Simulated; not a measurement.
**YN: how the settings move a single-point run**

Question: which choices in the input matter for YN?

Program: an electronic-structure code. Level of theory: reference: DFT, PBE, plane waves, PAW. These are calculated values, not measurements.

1 further run of the same task is left out (it didn't finish).

**1. The structure to begin with**

It takes space group Fm-3m (No. 225, cubic). Conventional cell: a = 4.896 Å, b = 4.896 Å, c = 4.896 Å, α = 90.00°, β = 90.00°, γ = 90.00°. Around Y (site symmetry m-3m) lie 6 N at 2.45 Å. Around N (site symmetry m-3m) lie 6 Y at 2.45 Å.

As a file:

```cif
data_structure
_symmetry_space_group_name_H-M 'P 1'
_symmetry_Int_Tables_number 1
_cell_length_a 3.4621
_cell_length_b 3.4621
_cell_length_c 3.4621
_cell_angle_alpha 60.000
_cell_angle_beta 60.000
_cell_angle_gamma 60.000
_cell_volume 29.34
loop_
_atom_site_label
_atom_site_type_symbol
_atom_site_fract_x
_atom_site_fract_y
_atom_site_fract_z
_atom_site_occupancy
Y1 Y 0.00000 0.00000 0.00000 1
N1 N 0.50000 0.50000 0.50000 1
```

**2. The reference run**

File input.yaml:

```yaml
crystal:
  lattice:
    - [0.0, 2.4480479768, 2.4480479768]
    - [2.4480479768, 0.0, 2.4480479768]
    - [2.4480479768, 2.4480479768, 0.0]
  atoms:
    - { symbol: "Y", position: [0.0, 0.0, 0.0] }
    - { symbol: "N", position: [0.5, 0.5, 0.5] }
kpoints:
  mp_grid: { grid: [6, 6, 6] }
hamiltonian:
  xc: pbe
scf:
  occupations: { method: fixed }
  n_extra_bands: 4
output:
  forces: true
  stress: true
  eigenvalues: true
  write_density: true
  write_potential: true
  elf: true
  volumetric_format: npy
```

Run with:

```sh
> dft run input.yaml --threads 4 --pin off --max-ram 3686MiB --backend cpu --events-out ev --progress --plain --runs-dir out
```

What it wrote (excerpt; [...] marks lines left out):

```text
Warning: RAYON_NUM_THREADS=4 ignored (pool sized by the plan → 4); use --threads N
scf.n_extra_bands = 4 over 8 filled bands (N_el = 16.0): the run solves 12 bands
[...]
Pseudopotentials: kind: paw
Pseudopotential: Y, paw, valence charge 11, recommended cutoff 420 eV (normal), Y.paw
Pseudopotential: N, paw, valence charge 5, recommended cutoff 420 eV (normal), N.paw
Functional definition: PBE
[...]
Crystal: 2 atoms, lattice volume = 29.342 Å³
Basis set: ecut = 420 eV, 537 PW (Γ), exchange–correlation on 48×48×48 points (8 copies of the dense FFT grid, shifted against one another)
Bands: 12, of which v1, the nominal top of the filled ones, is band 8 counted from 1 (7 counted from 0)
Symmetry: 48 space group operations
Space group: Fm-3m (ITA 225), of the structure as read, at distance tolerance 3.1e-5 Å
k-points: 16 of 216
[...]
SCF iter   1: F=—  HF=-4236.072289 eV  |F-HF|=—  |Δ(HF+E_count)|=         —  Δρ=9.29e-4  dr2=3.57e-4  ethr=1.77e-3  ⟨swp⟩=4.0  Hψ=920  notcnv=0  defer=21
[...]
SCF iter   6: F=-4236.071448 eV  HF=-4236.071448 eV  |F-HF|=8.94e-10  |Δ(HF+E_count)|=   8.49e-8  Δρ=3.08e-6  dr2=2.06e-9  ethr=6.25e-10  ⟨swp⟩=9.2  Hψ=1190  notcnv=0
[...]
SCF converged after 6 iterations
Free energy (F): -4236.071448 eV
[...]
E sigma→0 (E₀):  -4236.071448 eV
Fermi energy:    11.924516 eV
[...]
--- Forces (eV/Å), atoms counted from 1 ---
  atom   1  Y     -0.00000000     0.00000000     0.00000000
  atom   2  N      0.00000000    -0.00000000     0.00000000
[...]
--- Stress (GPa, compression-positive) ---
        1.133201       0.000000      -0.000000
        0.000000       1.133201       0.000000
       -0.000000      -0.000000       1.133201
  P = ⅓ Tr σ = 1.1332 GPa (11.332 kbar)
--- Band table (eV; the first three rows and the last of 16) ---
  k-point 0: bands = ["-28.9107", "-8.5677", "-8.5677", "-8.5677", "-0.9554", "11.9245", "11.9245", "11.9245", "15.0462", "15.0462", "15.0462", "16.0458"]
[...]
```

Wall time 0.62 s (4 threads of Arm Neoverse N1, shared host); peak memory 0.27 GiB.

**3. Variant: occupations.method fermi_dirac, occupations.width 0.2**

Changes to input.yaml since step 2:

```diff
@@ -13,3 +13,3 @@
 scf:
-  occupations: { method: fixed }
+  occupations: { method: fermi_dirac, width: 0.2 }
   n_extra_bands: 4
@@ -19,5 +19 @@
   eigenvalues: true
-  write_density: true
-  write_potential: true
-  elf: true
-  volumetric_format: npy
```

Run with:

```sh
> dft run input.yaml --threads 4 --pin off --max-ram 3686MiB --backend cpu --events-out ev --progress --plain --runs-dir out
```

What it wrote (excerpt; [...] marks lines left out):

```text
Warning: RAYON_NUM_THREADS=4 ignored (pool sized by the plan → 4); use --threads N
scf.n_extra_bands = 4 over 8 filled bands (N_el = 16.0): the run solves 12 bands
[...]
[... 4 set-up lines as earlier in the session ...]
[...]
Crystal: 2 atoms, lattice volume = 29.342 Å³
Basis set: ecut = 420 eV, 537 PW (Γ), exchange–correlation on 48×48×48 points (8 copies of the dense FFT grid, shifted against one another)
Bands: 12, of which v1, the nominal top of the filled ones, is band 8 counted from 1 (7 counted from 0)
[... 2 set-up lines as earlier in the session ...]
k-points: 16 of 216
[...]
SCF iter   1: F=—  HF=-4236.081419 eV  |F-HF|=—  |Δ(HF+E_count)|=         —  Δρ=8.94e-4  dr2=2.49e-4  ethr=1.77e-3  ⟨swp⟩=5.0  Hψ=975  notcnv=0
[...]
SCF iter   6: F=-4236.080893 eV  HF=-4236.080893 eV  |F-HF|=1.27e-10  |Δ(HF+E_count)|=   6.66e-9  Δρ=9.19e-7  dr2=2.04e-10  ethr=2.26e-11  ⟨swp⟩=2.0  Hψ=578  notcnv=0
[...]
SCF converged after 6 iterations
Free energy (F): -4236.080893 eV
[...]
E sigma→0 (E₀):  -4236.069583 eV
Entropy (-TS):   -0.022621 eV (-11.311 meV/atom)
Fermi energy:    12.135089 eV
[...]
--- Forces (eV/Å), atoms counted from 1 ---
  atom   1  Y     -0.00000000     0.00000000    -0.00000000
  atom   2  N      0.00000000    -0.00000000    -0.00000000
[...]
--- Stress (GPa, compression-positive) ---
        0.962206       0.000000       0.000000
       -0.000000       0.962206      -0.000000
        0.000000       0.000000       0.962206
  P = ⅓ Tr σ = 0.9622 GPa (9.622 kbar)
--- Band table (eV; the first three rows and the last of 16) ---
  k-point 0: bands = ["-28.9018", "-8.5595", "-8.5595", "-8.5595", "-0.9784", "11.8994", "11.8994", "11.8994", "15.0490", "15.0490", "15.0490", "16.0356"]
[...]
```

It took 0.52 s on 4 threads of Arm Neoverse N1, shared host; peak memory 0.27 GiB.

Changing the smearing moves the energy by +0.9 meV/atom (σ→0 values), and the gap on the mesh goes from 0.18 to 0.21 eV.

**4. Variant: xc_grid 3**

Changes to input.yaml since step 2:

```diff
@@ -19,5 +19,3 @@
   eigenvalues: true
-  write_density: true
-  write_potential: true
-  elf: true
-  volumetric_format: npy
+basis:
+  xc_grid: 3
```

Run with:

```sh
> dft run input.yaml --threads 4 --pin off --max-ram 3686MiB --backend cpu --events-out ev --progress --plain --runs-dir out
```

What it wrote (excerpt; [...] marks lines left out):

```text
Warning: RAYON_NUM_THREADS=4 ignored (pool sized by the plan → 4); use --threads N
scf.n_extra_bands = 4 over 8 filled bands (N_el = 16.0): the run solves 12 bands
[...]
[... 4 set-up lines as earlier in the session ...]
[...]
Crystal: 2 atoms, lattice volume = 29.342 Å³
Basis set: ecut = 420 eV, 537 PW (Γ), exchange–correlation on 72×72×72 points (27 copies of the dense FFT grid, shifted against one another)
Bands: 12, of which v1, the nominal top of the filled ones, is band 8 counted from 1 (7 counted from 0)
[... 2 set-up lines as earlier in the session ...]
k-points: 16 of 216
[...]
SCF iter   1: F=—  HF=-4236.072292 eV  |F-HF|=—  |Δ(HF+E_count)|=         —  Δρ=9.29e-4  dr2=3.57e-4  ethr=1.77e-3  ⟨swp⟩=4.0  Hψ=920  notcnv=0  defer=21
[...]
SCF iter   6: F=-4236.071456 eV  HF=-4236.071456 eV  |F-HF|=8.90e-10  |Δ(HF+E_count)|=   8.49e-8  Δρ=3.06e-6  dr2=2.03e-9  ethr=6.25e-10  ⟨swp⟩=5.9  Hψ=828  notcnv=0
[...]
SCF converged after 6 iterations
Free energy (F): -4236.071456 eV
[...]
E sigma→0 (E₀):  -4236.071456 eV
Fermi energy:    11.924518 eV
[...]
--- Forces (eV/Å), atoms counted from 1 ---
  atom   1  Y     -0.00000000     0.00000000    -0.00000000
  atom   2  N      0.00000000    -0.00000000    -0.00000000
[...]
--- Stress (GPa, compression-positive) ---
        1.133218      -0.000000      -0.000000
        0.000000       1.133218       0.000000
        0.000000       0.000000       1.133218
  P = ⅓ Tr σ = 1.1332 GPa (11.332 kbar)
--- Band table (eV; the first three rows and the last of 16) ---
  k-point 0: bands = ["-28.9107", "-8.5677", "-8.5677", "-8.5677", "-0.9554", "11.9245", "11.9245", "11.9245", "15.0462", "15.0462", "15.0462", "16.0458"]
[...]
```

Wall time 0.53 s (4 threads of Arm Neoverse N1, shared host); peak memory 0.28 GiB.

Changing the numerical grids leaves the energy as it was (0.0 meV/atom).

**5. Changed: mixing.ndim 2**

Changes to input.yaml since step 2:

```diff
@@ -15,2 +15,4 @@
   n_extra_bands: 4
+  mixing: { ndim: 2 }
+  max_iter: 64
 output:
@@ -19,5 +21 @@
   eigenvalues: true
-  write_density: true
-  write_potential: true
-  elf: true
-  volumetric_format: npy
```

Run with:

```sh
> dft run input.yaml --threads 4 --pin off --max-ram 3686MiB --backend cpu --events-out ev --progress --plain --runs-dir out
```

What it wrote (excerpt; [...] marks lines left out):

```text
Warning: RAYON_NUM_THREADS=4 ignored (pool sized by the plan → 4); use --threads N
scf.n_extra_bands = 4 over 8 filled bands (N_el = 16.0): the run solves 12 bands
[...]
[... 4 set-up lines as earlier in the session ...]
[...]
Crystal: 2 atoms, lattice volume = 29.342 Å³
Basis set: ecut = 420 eV, 537 PW (Γ), exchange–correlation on 48×48×48 points (8 copies of the dense FFT grid, shifted against one another)
Bands: 12, of which v1, the nominal top of the filled ones, is band 8 counted from 1 (7 counted from 0)
[... 2 set-up lines as earlier in the session ...]
k-points: 16 of 216
[...]
SCF iter   1: F=—  HF=-4236.072289 eV  |F-HF|=—  |Δ(HF+E_count)|=         —  Δρ=9.29e-4  dr2=3.57e-4  ethr=1.77e-3  ⟨swp⟩=4.0  Hψ=920  notcnv=0  defer=21
[...]
SCF iter   7: F=-4236.071448 eV  HF=-4236.071448 eV  |F-HF|=1.97e-8  |Δ(HF+E_count)|=   5.31e-8  Δρ=1.11e-5  dr2=2.64e-8  ethr=6.25e-10  ⟨swp⟩=6.4  Hψ=811  notcnv=0
[...]
SCF converged after 7 iterations
Free energy (F): -4236.071448 eV
[...]
E sigma→0 (E₀):  -4236.071448 eV
Fermi energy:    11.924512 eV
[...]
--- Forces (eV/Å), atoms counted from 1 ---
  atom   1  Y     -0.00000000     0.00000000    -0.00000000
  atom   2  N      0.00000000    -0.00000000    -0.00000000
[...]
--- Stress (GPa, compression-positive) ---
        1.133485       0.000000       0.000000
       -0.000000       1.133485       0.000000
        0.000000       0.000000       1.133485
  P = ⅓ Tr σ = 1.1335 GPa (11.335 kbar)
--- Band table (eV; the first three rows and the last of 16) ---
  k-point 0: bands = ["-28.9108", "-8.5678", "-8.5678", "-8.5678", "-0.9555", "11.9245", "11.9245", "11.9245", "15.0461", "15.0461", "15.0461", "16.0457"]
[...]
```

It took 0.52 s on 4 threads of Arm Neoverse N1, shared host; peak memory 0.27 GiB.

Same state: the changed mixing leaves the energy within 0.5 meV/atom.

**6. Changing settings: occupations.method fermi_dirac, occupations.width 0.05**

Changes to input.yaml since step 2:

```diff
@@ -13,3 +13,3 @@
 scf:
-  occupations: { method: fixed }
+  occupations: { method: fermi_dirac, width: 0.05 }
   n_extra_bands: 4
@@ -19,5 +19 @@
   eigenvalues: true
-  write_density: true
-  write_potential: true
-  elf: true
-  volumetric_format: npy
```

Run with:

```sh
> dft run input.yaml --threads 4 --pin off --max-ram 3686MiB --backend cpu --events-out ev --progress --plain --runs-dir out
```

What it wrote (excerpt; [...] marks lines left out):

```text
Warning: RAYON_NUM_THREADS=4 ignored (pool sized by the plan → 4); use --threads N
scf.n_extra_bands = 4 over 8 filled bands (N_el = 16.0): the run solves 12 bands
[...]
[... 4 set-up lines as earlier in the session ...]
[...]
Crystal: 2 atoms, lattice volume = 29.342 Å³
Basis set: ecut = 420 eV, 537 PW (Γ), exchange–correlation on 48×48×48 points (8 copies of the dense FFT grid, shifted against one another)
Bands: 12, of which v1, the nominal top of the filled ones, is band 8 counted from 1 (7 counted from 0)
[... 2 set-up lines as earlier in the session ...]
k-points: 16 of 216
[...]
SCF iter   1: F=—  HF=-4236.072276 eV  |F-HF|=—  |Δ(HF+E_count)|=         —  Δρ=7.43e-4  dr2=2.10e-4  ethr=1.77e-3  ⟨swp⟩=5.4  Hψ=1003  notcnv=0
[...]
SCF iter   6: F=-4236.071848 eV  HF=-4236.071848 eV  |F-HF|=9.09e-13  |Δ(HF+E_count)|=   1.99e-9  Δρ=2.19e-7  dr2=7.09e-12  ethr=9.68e-12  ⟨swp⟩=1.0  Hψ=566  notcnv=0
[...]
SCF converged after 6 iterations
Free energy (F): -4236.071848 eV
[...]
E sigma→0 (E₀):  -4236.071305 eV
Entropy (-TS):   -0.001085 eV (-0.542 meV/atom)
Fermi energy:    12.014109 eV
[...]
--- Forces (eV/Å), atoms counted from 1 ---
  atom   1  Y     -0.00000000    -0.00000000    -0.00000000
  atom   2  N      0.00000000     0.00000000    -0.00000000
[...]
--- Stress (GPa, compression-positive) ---
        1.098293      -0.000000      -0.000000
        0.000000       1.098293       0.000000
        0.000000      -0.000000       1.098293
  P = ⅓ Tr σ = 1.0983 GPa (10.983 kbar)
--- Band table (eV; the first three rows and the last of 16) ---
  k-point 0: bands = ["-28.9088", "-8.5659", "-8.5659", "-8.5659", "-0.9602", "11.9194", "11.9194", "11.9194", "15.0468", "15.0468", "15.0468", "16.0437"]
[...]
```

Run time: 0.53 s. Hardware: 4 threads of Arm Neoverse N1, shared host; peak memory 0.27 GiB.

Changing the smearing leaves the energy as it was (+0.1 meV/atom).

**7. Variant: n_extra_bands 24**

Changes to input.yaml since step 2:

```diff
@@ -14,3 +14,3 @@
   occupations: { method: fixed }
-  n_extra_bands: 4
+  n_extra_bands: 24
 output:
@@ -19,5 +19 @@
   eigenvalues: true
-  write_density: true
-  write_potential: true
-  elf: true
-  volumetric_format: npy
```

Run with:

```sh
> dft run input.yaml --threads 4 --pin off --max-ram 3686MiB --backend cpu --events-out ev --progress --plain --runs-dir out
```

What it wrote (excerpt; [...] marks lines left out):

```text
Warning: RAYON_NUM_THREADS=4 ignored (pool sized by the plan → 4); use --threads N
scf.n_extra_bands = 24 over 8 filled bands (N_el = 16.0): the run solves 32 bands
[...]
[... 4 set-up lines as earlier in the session ...]
[...]
Crystal: 2 atoms, lattice volume = 29.342 Å³
Basis set: ecut = 420 eV, 537 PW (Γ), exchange–correlation on 48×48×48 points (8 copies of the dense FFT grid, shifted against one another)
Bands: 32, of which v1, the nominal top of the filled ones, is band 8 counted from 1 (7 counted from 0)
[... 2 set-up lines as earlier in the session ...]
k-points: 16 of 216
[...]
SCF iter   1: F=—  HF=-4236.071915 eV  |F-HF|=—  |Δ(HF+E_count)|=         —  Δρ=1.00e-3  dr2=4.02e-4  ethr=1.77e-3  ⟨swp⟩=4.0  Hψ=1872  notcnv=0  defer=313
[...]
SCF iter   6: F=-4236.071448 eV  HF=-4236.071448 eV  |F-HF|=6.64e-11  |Δ(HF+E_count)|=   5.42e-9  Δρ=1.12e-6  dr2=1.12e-10  ethr=4.92e-10  ⟨swp⟩=9.6  Hψ=3228  notcnv=0
[...]
SCF converged after 6 iterations
Free energy (F): -4236.071448 eV
[...]
E sigma→0 (E₀):  -4236.071448 eV
Fermi energy:    11.924538 eV
[...]
--- Forces (eV/Å), atoms counted from 1 ---
  atom   1  Y     -0.00000000     0.00000000    -0.00000000
  atom   2  N      0.00000000    -0.00000000     0.00000000
[...]
--- Stress (GPa, compression-positive) ---
        1.133284       0.000000      -0.000000
        0.000000       1.133284       0.000000
       -0.000000       0.000000       1.133284
  P = ⅓ Tr σ = 1.1333 GPa (11.333 kbar)
--- Band table (eV; the first three rows and the last of 16) ---
[...]
```

Run time: 0.6 s. Hardware: 4 threads of Arm Neoverse N1, shared host; peak memory 0.28 GiB.

Energy and cycle count are those of the reference, so the change (band count) left the result and the number of cycles as they were.

**8. Changing settings: preconditioner resta**

Changes to input.yaml since step 2:

```diff
@@ -15,2 +15,3 @@
   n_extra_bands: 4
+  mixing: { preconditioner: resta }
 output:
@@ -19,5 +20 @@
   eigenvalues: true
-  write_density: true
-  write_potential: true
-  elf: true
-  volumetric_format: npy
```

Run with:

```sh
> dft run input.yaml --threads 4 --pin off --max-ram 3686MiB --backend cpu --events-out ev --progress --plain --runs-dir out
```

What it wrote (excerpt; [...] marks lines left out):

```text
Warning: RAYON_NUM_THREADS=4 ignored (pool sized by the plan → 4); use --threads N
scf.n_extra_bands = 4 over 8 filled bands (N_el = 16.0): the run solves 12 bands
[...]
[... 4 set-up lines as earlier in the session ...]
[...]
Crystal: 2 atoms, lattice volume = 29.342 Å³
Basis set: ecut = 420 eV, 537 PW (Γ), exchange–correlation on 48×48×48 points (8 copies of the dense FFT grid, shifted against one another)
Bands: 12, of which v1, the nominal top of the filled ones, is band 8 counted from 1 (7 counted from 0)
[... 2 set-up lines as earlier in the session ...]
k-points: 16 of 216
[...]
SCF iter   1: F=—  HF=-4236.072289 eV  |F-HF|=—  |Δ(HF+E_count)|=         —  Δρ=9.29e-4  dr2=3.57e-4  ethr=1.77e-3  ⟨swp⟩=4.0  Hψ=920  notcnv=0  defer=21
[...]
SCF iter   6: F=-4236.071448 eV  HF=-4236.071448 eV  |F-HF|=1.46e-9  |Δ(HF+E_count)|=   1.93e-8  Δρ=3.21e-6  dr2=3.07e-9  ethr=5.17e-10  ⟨swp⟩=4.4  Hψ=945  notcnv=0
[...]
SCF converged after 6 iterations
Free energy (F): -4236.071448 eV
[...]
E sigma→0 (E₀):  -4236.071448 eV
Fermi energy:    11.924503 eV
[...]
--- Forces (eV/Å), atoms counted from 1 ---
  atom   1  Y     -0.00000000     0.00000000     0.00000000
  atom   2  N      0.00000000     0.00000000     0.00000000
[...]
--- Stress (GPa, compression-positive) ---
        1.133165       0.000000      -0.000000
        0.000000       1.133165       0.000000
       -0.000000       0.000000       1.133165
  P = ⅓ Tr σ = 1.1332 GPa (11.332 kbar)
--- Band table (eV; the first three rows and the last of 16) ---
  k-point 0: bands = ["-28.9107", "-8.5677", "-8.5677", "-8.5677", "-0.9555", "11.9245", "11.9245", "11.9245", "15.0462", "15.0462", "15.0462", "16.0458"]
[...]
```

Wall time 0.52 s (4 threads of Arm Neoverse N1, shared host); peak memory 0.27 GiB.

Energy and cycle count are those of the reference, so the change (mixing) left the result and the number of cycles as they were.

**9. Comparison**

```
                                                      run     ending        energy change  pressure (GPa)  gap (eV)  force (eV/Å)  cycles    time
                                                reference  converged                    0             1.1      0.18          0.00       6  0.62 s
 1: occupations.method fermi_dirac, occupations.width 0.2  converged  +0.9 meV/atom (σ→0)             1.0      0.21          0.00       6  0.52 s
                                             2: xc_grid 3  converged         0.0 meV/atom             1.1      0.18          0.00       6  0.53 s
                                         3: mixing.ndim 2  converged         0.0 meV/atom             1.1      0.18          0.00       7  0.52 s
4: occupations.method fermi_dirac, occupations.width 0.05  converged  +0.1 meV/atom (σ→0)             1.1      0.19          0.00       6  0.53 s
                                      5: n_extra_bands 24  converged         0.0 meV/atom             1.1      0.18          0.00       6   0.6 s
                                  6: preconditioner resta  converged         0.0 meV/atom             1.1      0.18          0.00       6  0.52 s
```

Times don't compare one to one where runs were asked for different outputs or read a saved state (see the inputs); cycles may leave out searches for a lower state.

Residual by cycle in the longest SCF loop of each run; runs are numbered as in the table. The quantity is the density residual dr2, in eV.

```
cycle  reference    run 1   run 2   run 3    run 4    run 5   run 6
    1     3.6e-4   2.5e-4  3.6e-4  3.6e-4   2.1e-4   4.0e-4  3.6e-4
    2     2.6e-4   5.9e-5  2.6e-4  2.5e-5   2.1e-5   3.8e-4  2.5e-5
    3     9.7e-6   3.7e-6  9.7e-6  7.9e-6   7.4e-7   8.4e-6  7.9e-6
    4     2.2e-6   5.0e-7  2.2e-6  1.8e-6   5.3e-8   1.2e-6  9.4e-7
    5     3.4e-7   3.6e-9  3.4e-7  2.8e-6   1.6e-9   7.9e-8  8.3e-8
    6     2.1e-9  2.0e-10  2.0e-9  2.1e-7  7.1e-12  1.1e-10  3.1e-9
    7          -        -       -  2.6e-8        -        -       -
```

What this shows: The pressure spans 1.0 to 1.1 GPa over the reference and the converged variants. The gap spans 0.18 to 0.21 eV over the reference and the converged variants.
